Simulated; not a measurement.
# A free layer of C, part 2 of 3

The task, for C: take one layer out and relax it, then get the exfoliation energy.

DFT PBE+D3(BJ), scalar-relativistic, plane waves, PAW.

### 4 Relaxing the plane's vectors and the atoms

input.yaml reads:

```yaml
crystal:
  lattice:
    - [2.4654952786, 0.0, 0.0]
    - [-1.2327476393, 2.1341560297, 0.0]
    - [0.0, 0.0, 26.0]
  atoms:
    - { symbol: C, position: [0.0833104418, 0.1666208835, 0.5] }
    - { symbol: C, position: [0.4166895582, 0.8333791165, 0.5] }
  periodic: [true, true, false]
basis:
  ecutwfc: 420
kpoints:
  mp_grid: { grid: [12, 12, 1] }
hamiltonian:
  xc: pbe
  dispersion: d3bj
scf:
  occupations: { method: gaussian, width: 0.02 }
output:
  forces: true
  stress: true
  eigenvalues: true
  write_density: true
  write_potential: true
  elf: true
  volumetric_format: npy
relax:
  adjacent_minimum: "off"
  f_tol: 0.005
  max_steps: 80
  cell: { stress_2d_tol: 0.02 }
```

Run with:

```
> dft run input.yaml --threads 1 --pin off --max-ram 3072MiB --backend cpu --events-out ev --progress --plain --runs-dir out
```

Standard output:

```text
Warning: RAYON_NUM_THREADS=1 ignored (pool sized by the plan → 1); use --threads N
Engine: dft, x86_64-unknown-linux-gnu
Pseudopotentials: kind: paw
Pseudopotential: C, paw, valence charge 4, recommended cutoff 420 eV (normal), C.paw
Functional definition: PBE
  parameter kappa = 0.804
  parameter beta = 0.06672455060314922
  exchange = pbe_x(kappa = kappa, mu = beta*pi^2/3)
  correlation = pbe_c(beta = beta)
Crystal: 2 atoms, lattice volume = 136.806 Å³
Basis set: ecut = 420 eV, 2577 PW (Γ), exchange–correlation on 36×36×360 points (8 copies of the dense FFT grid, shifted against one another)
Bands: 8, of which v1, the nominal top of the filled ones, is band 4 counted from 1 (3 counted from 0)
Symmetry: 8 space group operations
Space group: Cmmm (ITA 65), of the structure as read, at distance tolerance 5.2e-5 Å
k-points: 43 of 144
Non-local potential: C, projectors of the file, l = 0: 2, l = 1: 2, l = 2: 1
PAW form: soft (Blöchl's): semilocal exchange-correlation on the pseudo side does not see the compensation charge
PAW one-centre angular grid: C, 110 points (default); XC on 64 Gauss nodes
Initial density: superposition of atomic densities (neutral atoms: chi_scale 0, normalization atom), corrected by the library's trained network
Initial wavefunctions: pseudopotential atomic-orbital guess
Functional: x = pbe(κ = 0.804, μ = 0.2195149727645171), c = pbe(β = 0.06672455060314922)
SCF iter   1: F=—  HF=-502.055461 eV  |F-HF|=—  |Δ(HF+E_count)|=         —  Δρ=1.50e-3  dr2=2.72e-3  ethr=1.77e-3  ⟨swp⟩=9.9  Hψ=3552  notcnv=0
preconditioner: auto → LDOS  [metal: Δε(μ)=0.003 eV  Ē_g=16.237 eV  σ=0.020 eV  W_gap=0.07  n_scr=14 (ndim 8)  ℏωp=9.0 eV  f_vac=0.827  D(μ)=1.56/eV (n_scr^D=10)  β→1.0]
SCF iter   2: F=—  HF=-502.055264 eV  |F-HF|=—  |Δ(HF+E_count)|=   1.97e-4  Δρ=3.18e-4  dr2=9.95e-5  ethr=3.40e-5  ⟨swp⟩=5.4  Hψ=1460  notcnv=0
SCF iter   3: F=—  HF=-502.055464 eV  |F-HF|=—  |Δ(HF+E_count)|=   2.00e-4  Δρ=8.15e-5  dr2=1.81e-5  ethr=1.24e-6  ⟨swp⟩=3.7  Hψ=773  notcnv=0
SCF iter   4: F=—  HF=-502.055475 eV  |F-HF|=—  |Δ(HF+E_count)|=   1.11e-5  Δρ=1.29e-5  dr2=1.33e-7  ethr=2.27e-7  ⟨swp⟩=3.0  Hψ=716  notcnv=0
iter 5 did not close the SCF: its close was put off for the readings that it lacked (scf_convergence_deferred on its scf_iter line)
SCF iter   5: F=-502.055475 eV  HF=-502.055475 eV  |F-HF|=3.65e-8  |Δ(HF+E_count)|=   3.66e-7  Δρ=2.93e-6  dr2=1.08e-8  ethr=1.66e-9  ⟨swp⟩=3.3  Hψ=845  notcnv=0
iter 6 did not close the SCF: its close was put off until two iterations running show no level that it waits for move by more than its bar (scf_convergence_deferred on its scf_iter line)
SCF iter   6: F=-502.055475 eV  HF=-502.055475 eV  |F-HF|=3.30e-9  |Δ(HF+E_count)|=   3.61e-8  Δρ=5.14e-7  dr2=2.65e-10  ethr=1.35e-10  ⟨swp⟩=11.5  Hψ=3118  notcnv=0
SCF iter   7: F=-502.055475 eV  HF=-502.055475 eV  |F-HF|=3.14e-10  |Δ(HF+E_count)|=   3.06e-9  Δρ=1.00e-7  dr2=4.14e-12  ethr=3.31e-12  ⟨swp⟩=7.0  Hψ=2221  notcnv=0
SCF 1 converged in 7 iterations: F = -502.055475 eV  dr2 = 4.14e-12
relax step   1: F+E_penalty+E_count = -502.05547513 eV  Δ(F+E_penalty+E_count) = +0.000e0 eV  max|allowed force component| = 2.222e-2 eV/Å  Δτ_max = 0.0000 Å  P = +0.164 N/m  Ω = 136.806 Å³  fix = [c, alpha, beta]  reactions: c +0.000 N/m  (7 SCF iters, dr2 threshold 1.00e-7 eV, accepted)
Crystal: 2 atoms, lattice volume = 136.872 Å³
Initial density: handed on by an earlier stage of this run
Initial wavefunctions: those handed on with the density
iter 1 solved again at ethr=6.44e-8 eV; its pass at ethr=3.10e-3 eV (dr2=5.15e-6 eV) is discarded
SCF iter   1: F=—  HF=-502.055452 eV  |F-HF|=—  |Δ(HF+E_count)|=         —  Δρ=5.84e-5  dr2=5.14e-6  ethr=6.44e-8  ⟨swp⟩=2.8  Hψ=2673  notcnv=0
preconditioner: auto → LDOS  [metal: Δε(μ)=0.004 eV  Ē_g=16.180 eV  σ=0.020 eV  W_gap=0.12  n_scr=14 (ndim 8)  ℏωp=9.0 eV  f_vac=0.834  D(μ)=1.55/eV (n_scr^D=10)  β→1.0]
SCF iter   2: F=—  HF=-502.055468 eV  |F-HF|=—  |Δ(HF+E_count)|=   1.55e-5  Δρ=1.92e-5  dr2=2.67e-7  ethr=6.42e-8  ⟨swp⟩=2.2  Hψ=676  notcnv=0
iter 3 did not close the SCF: its close was put off until two iterations running show no level that it waits for move by more than its bar (scf_convergence_deferred on its scf_iter line)
SCF iter   3: F=-502.055470 eV  HF=-502.055470 eV  |F-HF|=2.51e-7  |Δ(HF+E_count)|=   1.84e-6  Δρ=5.09e-6  dr2=5.88e-8  ethr=1.01e-9  ⟨swp⟩=16.1  Hψ=3345  notcnv=0
iter 4 did not close the SCF: its close was put off until two iterations running show no level that it waits for move by more than its bar (scf_convergence_deferred on its scf_iter line)
SCF iter   4: F=-502.055470 eV  HF=-502.055470 eV  |F-HF|=8.37e-8  |Δ(HF+E_count)|=   1.76e-7  Δρ=2.74e-6  dr2=1.40e-8  ethr=7.35e-10  ⟨swp⟩=10.2  Hψ=2850  notcnv=0
iter 5 did not close the SCF: its close was put off until two iterations running show no level that it waits for move by more than its bar (scf_convergence_deferred on its scf_iter line)
SCF iter   5: F=-502.055470 eV  HF=-502.055470 eV  |F-HF|=1.40e-8  |Δ(HF+E_count)|=   7.27e-8  Δρ=4.52e-7  dr2=3.78e-10  ethr=1.75e-10  ⟨swp⟩=9.6  Hψ=2742  notcnv=0
SCF iter   6: F=-502.055470 eV  HF=-502.055470 eV  |F-HF|=1.20e-10  |Δ(HF+E_count)|=   1.40e-8  Δρ=5.46e-8  dr2=5.98e-12  ethr=4.73e-12  ⟨swp⟩=8.0  Hψ=2490  notcnv=0
SCF 2 converged in 6 iterations: F = -502.055470 eV  dr2 = 5.98e-12
relax step   2: F+E_penalty+E_count = -502.05547004 eV  Δ(F+E_penalty+E_count) = +5.084e-6 eV  max|allowed force component| = 1.538e-2 eV/Å  Δτ_max = 0.0001 Å  P = +0.059 N/m  Ω = 136.872 Å³  energy of the carried Pulay correction = -2.739e-5 eV  fix = [c, alpha, beta]  reactions: c +0.000 N/m  (6 SCF iters, dr2 threshold 8.12e-8 eV, accepted)
Crystal: 2 atoms, lattice volume = 136.914 Å³
iter 1 solved again at ethr=6.23e-8 eV; its pass at ethr=3.10e-3 eV (dr2=4.98e-6 eV) is discarded
SCF iter   1: F=—  HF=-502.055443 eV  |F-HF|=—  |Δ(HF+E_count)|=         —  Δρ=6.30e-5  dr2=5.10e-6  ethr=6.23e-8  ⟨swp⟩=2.3  Hψ=2612  notcnv=0
preconditioner: auto → LDOS  [metal: Δε(μ)=0.009 eV  Ē_g=16.179 eV  σ=0.020 eV  W_gap=0.25  n_scr=14 (ndim 8)  ℏωp=9.0 eV  f_vac=0.834  D(μ)=1.49/eV (n_scr^D=10)  β→1.0]
SCF iter   2: F=—  HF=-502.055459 eV  |F-HF|=—  |Δ(HF+E_count)|=   1.65e-5  Δρ=2.67e-5  dr2=7.14e-7  ethr=6.23e-8  ⟨swp⟩=2.1  Hψ=669  notcnv=0
SCF iter   3: F=—  HF=-502.055460 eV  |F-HF|=—  |Δ(HF+E_count)|=   9.46e-7  Δρ=5.26e-6  dr2=4.58e-8  ethr=8.92e-9  ⟨swp⟩=3.0  Hψ=730  notcnv=0
iter 4 did not close the SCF: its close was put off until two iterations running show no level that it waits for move by more than its bar (scf_convergence_deferred on its scf_iter line)
SCF iter   4: F=-502.055461 eV  HF=-502.055460 eV  |F-HF|=3.61e-8  |Δ(HF+E_count)|=   2.69e-7  Δρ=1.30e-6  dr2=4.28e-9  ethr=1.85e-10  ⟨swp⟩=15.0  Hψ=3080  notcnv=0
iter 5 did not close the SCF: its close was put off until two iterations running show no level that it waits for move by more than its bar (scf_convergence_deferred on its scf_iter line)
SCF iter   5: F=-502.055461 eV  HF=-502.055461 eV  |F-HF|=1.94e-9  |Δ(HF+E_count)|=   3.51e-8  Δρ=1.87e-7  dr2=5.13e-11  ethr=5.35e-11  ⟨swp⟩=8.7  Hψ=2645  notcnv=0
iter 6 did not close the SCF: its close was put off until two iterations running show no level that it waits for move by more than its bar (scf_convergence_deferred on its scf_iter line)
SCF iter   6: F=-502.055461 eV  HF=-502.055461 eV  |F-HF|=3.30e-12  |Δ(HF+E_count)|=   1.95e-9  Δρ=2.35e-8  dr2=6.12e-13  ethr=1.00e-12  ⟨swp⟩=6.8  Hψ=2087  notcnv=0
SCF iter   7: F=-502.055461 eV  HF=-502.055461 eV  |F-HF|=1.08e-12  |Δ(HF+E_count)|=  5.06e-12  Δρ=2.04e-9  dr2=3.93e-15  ethr=1.00e-12  ⟨swp⟩=5.3  Hψ=1623  notcnv=0
SCF 3 converged in 7 iterations: F = -502.055461 eV  dr2 = 3.93e-15
relax step   3: F+E_penalty+E_count = -502.05546052 eV  Δ(F+E_penalty+E_count) = +9.522e-6 eV  max|allowed force component| = 2.012e-2 eV/Å  Δτ_max = 0.0001 Å  P = -0.009 N/m  Ω = 136.914 Å³  energy of the carried Pulay correction = -4.500e-5 eV  fix = [c, alpha, beta]  reactions: c +0.000 N/m  (7 SCF iters, accepted)
[... from here on, the SCF cycles and remarks between the steps are left out ...]
relax step   4: F+E_penalty+E_count = -502.05544575 eV  Δ(F+E_penalty+E_count) = +1.477e-5 eV  max|allowed force component| = 3.809e-2 eV/Å  Δτ_max = 0.0006 Å  P = -0.194 N/m  Ω = 137.032 Å³  energy of the carried Pulay correction = -9.354e-5 eV  fix = [c, alpha, beta]  reactions: c +0.000 N/m  (8 SCF iters, accepted)
relax step   5: F+E_penalty+E_count = -502.03590876 eV  Δ(F+E_penalty+E_count) = +1.954e-2 eV  max|allowed force component| = 1.074e0 eV/Å  Δτ_max = 0.0095 Å  P = -2.736 N/m  Ω = 138.826 Å³  energy of the carried Pulay correction = -8.291e-4 eV  fix = [c, alpha, beta]  (5 SCF iters, dr2 threshold 2.00e-7 eV, rejected (line search))
relax step   6: F+E_penalty+E_count = -502.05551590 eV  Δ(F+E_penalty+E_count) = -7.015e-5 eV  max|allowed force component| = 3.914e-2 eV/Å  Δτ_max = 0.0002 Å  P = -0.195 N/m  Ω = 137.033 Å³  energy of the carried Pulay correction = -9.389e-5 eV  fix = [c, alpha, beta]  reactions: c +0.000 N/m  (9 SCF iters, accepted)
relax step   7: F+E_penalty+E_count = -502.05546941 eV  Δ(F+E_penalty+E_count) = +4.649e-5 eV  max|allowed force component| = 5.779e-2 eV/Å  Δτ_max = 0.0007 Å  P = -0.140 N/m  Ω = 137.002 Å³  energy of the carried Pulay correction = -8.107e-5 eV  fix = [c, alpha, beta]  (3 SCF iters, dr2 threshold 2.00e-7 eV, rejected (line search))
relax step   8: F+E_penalty+E_count = -502.05558658 eV  Δ(F+E_penalty+E_count) = -7.068e-5 eV  max|allowed force component| = 1.315e-2 eV/Å  Δτ_max = 0.0002 Å  P = -0.110 N/m  Ω = 136.980 Å³  energy of the carried Pulay correction = -7.209e-5 eV  fix = [c, alpha, beta]  reactions: c +0.000 N/m  (6 SCF iters, accepted)
relax step   9: F+E_penalty+E_count = -502.05560135 eV  Δ(F+E_penalty+E_count) = -1.477e-5 eV  max|allowed force component| = 1.129e-3 eV/Å  Δτ_max = 0.0002 Å  P = -0.080 N/m  Ω = 136.961 Å³  energy of the carried Pulay correction = -6.427e-5 eV  fix = [c, alpha, beta]  reactions: c +0.000 N/m  (5 SCF iters, accepted)
relax step  10: F+E_penalty+E_count = -502.05563083 eV  Δ(F+E_penalty+E_count) = -2.948e-5 eV  max|allowed force component| = 3.976e-3 eV/Å  Δτ_max = 0.0000 Å  P = +0.016 N/m  Ω = 136.901 Å³  energy of the carried Pulay correction = -3.932e-5 eV  fix = [c, alpha, beta]  reactions: c +0.000 N/m  (6 SCF iters, accepted)
relax step  11: F+E_penalty+E_count = -502.05562729 eV  Δ(F+E_penalty+E_count) = +3.540e-6 eV  max|allowed force component| = 4.491e-4 eV/Å  Δτ_max = 0.0000 Å  P = +0.001 N/m  Ω = 136.910 Å³  energy of the carried Pulay correction = -4.327e-5 eV  fix = [c, alpha, beta]  reactions: c +0.000 N/m  (5 SCF iters, accepted)
Initial wavefunctions: pseudopotential atomic-orbital guess (no wavefunctions were taken with the density)
iter 1 solved again at ethr=3.50e-7 eV; its pass at ethr=3.10e-3 eV (dr2=2.80e-5 eV) is discarded
SCF iter   1: F=—  HF=-502.055636 eV  |F-HF|=—  |Δ(HF+E_count)|=         —  Δρ=2.90e-6  dr2=1.23e-9  ethr=3.50e-7  ⟨swp⟩=4.9  Hψ=5033  notcnv=0
eigensolver tolerance schedule: the retry pair's looser diagonalisation over-reported the residual by 22761.83 of it (diagonalisation noise at an unbounded share of the residual, at the tolerance the schedule requests for it); recorded, not acted on — ethr = c·dr2/N_el stays at c = 1.0e-1
preconditioner: auto → LDOS  [insulator: Δε(μ)=0.069 eV  Ē_g=16.172 eV  σ=0.020 eV  W_gap=0.98  n_scr=14 (ndim 8)  ℏωp=9.0 eV  f_vac=0.834  D(μ)=0.08/eV (n_scr^D=2)  ε∞_Penn≈1.3  β→1.0]
SCF iter   2: F=—  HF=-502.055658 eV  |F-HF|=—  |Δ(HF+E_count)|=   2.28e-5  Δρ=5.48e-7  dr2=1.99e-10  ethr=1.54e-11  ⟨swp⟩=4.8  Hψ=1012  notcnv=0
SCF iter   3: F=—  HF=-502.055658 eV  |F-HF|=—  |Δ(HF+E_count)|=   1.43e-8  Δρ=1.02e-7  dr2=5.74e-12  ethr=2.49e-12  ⟨swp⟩=2.4  Hψ=541  notcnv=0
SCF iter   4: F=-502.055658 eV  HF=-502.055658 eV  |F-HF|=5.78e-11  |Δ(HF+E_count)|=   1.42e-8  Δρ=1.17e-8  dr2=7.58e-14  ethr=1.00e-12  ⟨swp⟩=11.4  Hψ=2411  notcnv=0
SCF 12 converged in 4 iterations: F = -502.055658 eV  dr2 = 7.58e-14
relax step  12: F+E_penalty+E_count = -502.05565834 eV  Δ(F+E_penalty+E_count) = -3.104e-5 eV  max|allowed force component| = 3.477e-4 eV/Å  Δτ_max = 0.0000 Å  P = +0.002 N/m  Ω = 136.910 Å³  fix = [c, alpha, beta]  reactions: c +0.000 N/m  stress off target by 3.90e-3 N/m on what of the cell is left free  SCF on the basis re-selected at this cell (its energy is not comparable with the rows above)  (4 SCF iters)
basis re-selected at this cell: Δ(F+E_penalty+E_count) = -3.104e-5 eV, ΔP = +0.002 N/m vs the last step (what re-selecting the basis moved, of the pressure what is left beyond the Pulay correction that the steps carried, after the strain that the cell walked since its last selection, with what the two solves' SCF thresholds leave and, on support functions, any second-order correction that the steps lacked; it is no measure of the basis error at this ecutwfc). This SCF's stress stands 3.90e-3 N/m from its target on what of the cell is left free (relax.cell.stress_2d_tol is 2.00e-2 N/m) and its largest allowed force component is 3.48e-4 eV/Å (relax.f_tol is 5.00e-3 eV/Å): within both
SCF converged after 4 iterations
Free energy (F): -502.055658 eV
Harris-Foulkes:  -502.055658 eV  (|F-HF|=5.78e-11)
Internal energy: -502.055642 eV  (E = F + TS)
E sigma→0 (E₀):  -502.055650 eV
Entropy (-TS):   -0.000016 eV (-0.008 meV/atom)
Fermi energy:    -4.243915 eV
--- Per-component energies (eV) ---
  E_band       = -107.153411
  E_kinetic    = 181.656007
  E_local      = -6748.063939  (includes V_loc(G=0)·N_el)
  E_nonlocal   = 54.580971
  E_hartree    = 3268.511265
  E_xc         = -95.926487
  E_vxc        = -118.748639  (∫ρ·V_xc dr)
  E_paw        = -198.682402  (= ΣΔE_a)
  E_vpaw       = -13.600364  (= ΣTr[D̂ρ^β])
  E_aug_tail   = 0.000015  (compensation charges beyond the density's cutoff)
  E_ewald      = 3036.046047
  E_disp       = -0.177119  (pairwise vdW)
  E_smearing   = -0.000016  (= −TS)
  E_closure    = 0.000000  (closes the sum)
  Σ components = -502.055658   (vs F -502.055658, Δ=0.00e0)
--- Forces (eV/Å), atoms counted from 1 ---
  atom   1  C      0.00000000    -0.00034771     0.00000000
  atom   2  C      0.00000000     0.00034771     0.00000000
  max |Σ_I F_I| component: 5.42e-20 eV/Å
--- 2D stress c σ (N/m, compression-positive) ---
        0.003897       0.000000       0.000000
        0.000000       0.000461       0.000000
        0.000000       0.000000       0.000000
  P = ½ c Tr σ = 0.0022 N/m
--- Band table (eV; the first three rows and the last of 43) ---
  k-point 0: bands = ["-23.7684", "-11.8663", "-7.3227", "-7.2619", "-0.9839 (-0.9840°)", "-0.2162 (-0.2248°)", "0.3731", "0.5706"]
  k-point 1: bands = ["-23.6041", "-11.6695", "-7.9667", "-7.6072", "-0.7605 (-0.7606°)", "0.0103 (0.0020°)", "0.6018", "0.7986"]
  k-point 2: bands = ["-23.1131", "-11.0841", "-9.5924", "-8.4139", "-0.0907 (-0.0907°)", "0.6889 (0.6812°)", "1.2881", "1.4821"]
  k-point 42: bands = ["-19.5008", "-14.7546", "-13.2332", "-7.0036", "-1.4038", "4.9611 (4.9611°)", "5.6254", "6.5101"]
  ° read free of the cell's end (the report's vacuum.weakly_bound_levels)
--- Relaxed structure (11 steps of the walk, 9 accepted, 1 SCFs on fresh bases) ---
  F+E_penalty+E_count = -502.05565834 eV   max|allowed force component| = 3.477e-4 eV/Å   (the final SCF, on the basis selected at the relaxed cell)
  cell:  # Å, volume = 136.9103 Å³
    - [2.469218710423071, 0.0, 0.0]
    - [-1.2346093552115356, 2.132569038105933, 0.0]
    - [0.0, 0.0, 26.0]
  atoms:
    - { symbol: C, position: [0.08364513235671922, 0.16729026471343839, 0.49999999999999994] }
    - { symbol: C, position: [0.41635486764328067, 0.8327097352865613, 0.49999999999999994] }
```

Run time: 30 s. Hardware: 1 thread of an x86-64 CPU, shared host; peak memory 0.42 GiB.

Relaxation path:

| step | E - E(step 1) (eV/cell) | largest force component (eV/Å) |
| --- | --- | --- |
| 1 | 0.0000 | 0.0222 |
| 2 | 0.0000 | 0.0154 |
| 3 | 0.0000 | 0.0201 |
| 4 | 0.0000 | 0.0381 |
| 5 | 0.0196 | 1.0745 |
| 6 | 0.0000 | 0.0391 |
| 7 | 0.0000 | 0.0578 |
| 8 | -0.0001 | 0.0132 |
| 9 | -0.0001 | 0.0011 |
| 10 | -0.0002 | 0.0040 |
| 11 | -0.0002 | 0.0004 |
| 12 | -0.0002 | 0.0003 |

Step 1 is the start. Step 12 repeats the geometry before it on a plane-wave basis chosen anew for that cell, so its energy need not be comparable with the rows above. Steps 5, 7 were tried and not accepted.

|  | before | after | change |
| --- | --- | --- | --- |
| a (Å) | 2.465 | 2.469 | +0.2 % |
| b (Å) | 2.465 | 2.464 | -0.0 % |
| γ (°) | 120.01 | 120.07 | +0.0 % |
| thickness between outer atoms (Å) | 0.000 | 0.000 |  |

Read from this run: gap on the mesh 0.07 eV (a mesh can miss band crossings, so it may be none).

Density in a lattice plane of the grid's cell (edges 2.47 and 2.46 Å, at 0.500 of the third edge), which holds C.

Ten even steps from '0' (0.16 e/Å³) to '9' (2.07 e/Å³):
```
777889999998999999888777
566778999998999988766555
445678899888999876554444
334567889888887654433223
234567889998876543221112
123467899998754321111111
123567899987543211000001
123568999875432100000001
134578998764321000000001
235689998653211000000001
346789987543210000000012
457899986532110000000123
578999976432110000011234
789999876432211111112345
889998876543221112234567
888998876543322233445678
988999987654444445567899
999999987766555566789999
889999998877777788899999
888999999988888999999988
```
Columns run along the first of these edges and rows up along the second, over one cell in 24 and 20 even steps from the bottom left corner. Atoms in the plane (fractional): C at (0.08, 0.17), C at (0.42, 0.83).

ELF in the same plane.

Values, 12 rows by 12 columns:
```
0.59 0.81 0.90 0.86 0.56 0.18 0.18 0.57 0.86 0.90 0.80 0.60
0.63 0.79 0.80 0.59 0.19 0.03 0.18 0.56 0.79 0.78 0.63 0.53
0.53 0.64 0.60 0.39 0.17 0.17 0.34 0.56 0.62 0.52 0.39 0.38
0.39 0.55 0.61 0.59 0.55 0.55 0.56 0.51 0.38 0.23 0.17 0.22
0.39 0.64 0.79 0.86 0.86 0.78 0.61 0.37 0.17 0.08 0.07 0.16
0.52 0.78 0.90 0.93 0.89 0.77 0.51 0.24 0.08 0.04 0.07 0.23
0.62 0.79 0.86 0.86 0.79 0.63 0.39 0.17 0.08 0.08 0.17 0.37
0.57 0.55 0.55 0.59 0.60 0.54 0.39 0.23 0.17 0.24 0.38 0.51
0.33 0.16 0.17 0.37 0.60 0.63 0.52 0.39 0.39 0.53 0.63 0.58
0.13 0.02 0.17 0.57 0.80 0.78 0.64 0.55 0.64 0.78 0.80 0.57
0.12 0.15 0.55 0.87 0.89 0.79 0.62 0.62 0.80 0.90 0.88 0.57
0.33 0.59 0.89 0.93 0.87 0.60 0.40 0.60 0.86 0.93 0.88 0.59
```
Columns run along the first of these edges and rows up along the second, over one cell in 12 and 12 even steps from the bottom left corner. Atoms in the plane (fractional): C at (0.08, 0.17), C at (0.42, 0.83).

Both are smooth fields of the valence electrons: close to the nuclei they are not physical.

The highest ELF values outside the cores: 0.94 on the C–C line, 0.7 Å from C.

(Continued in part 3 of 3.)
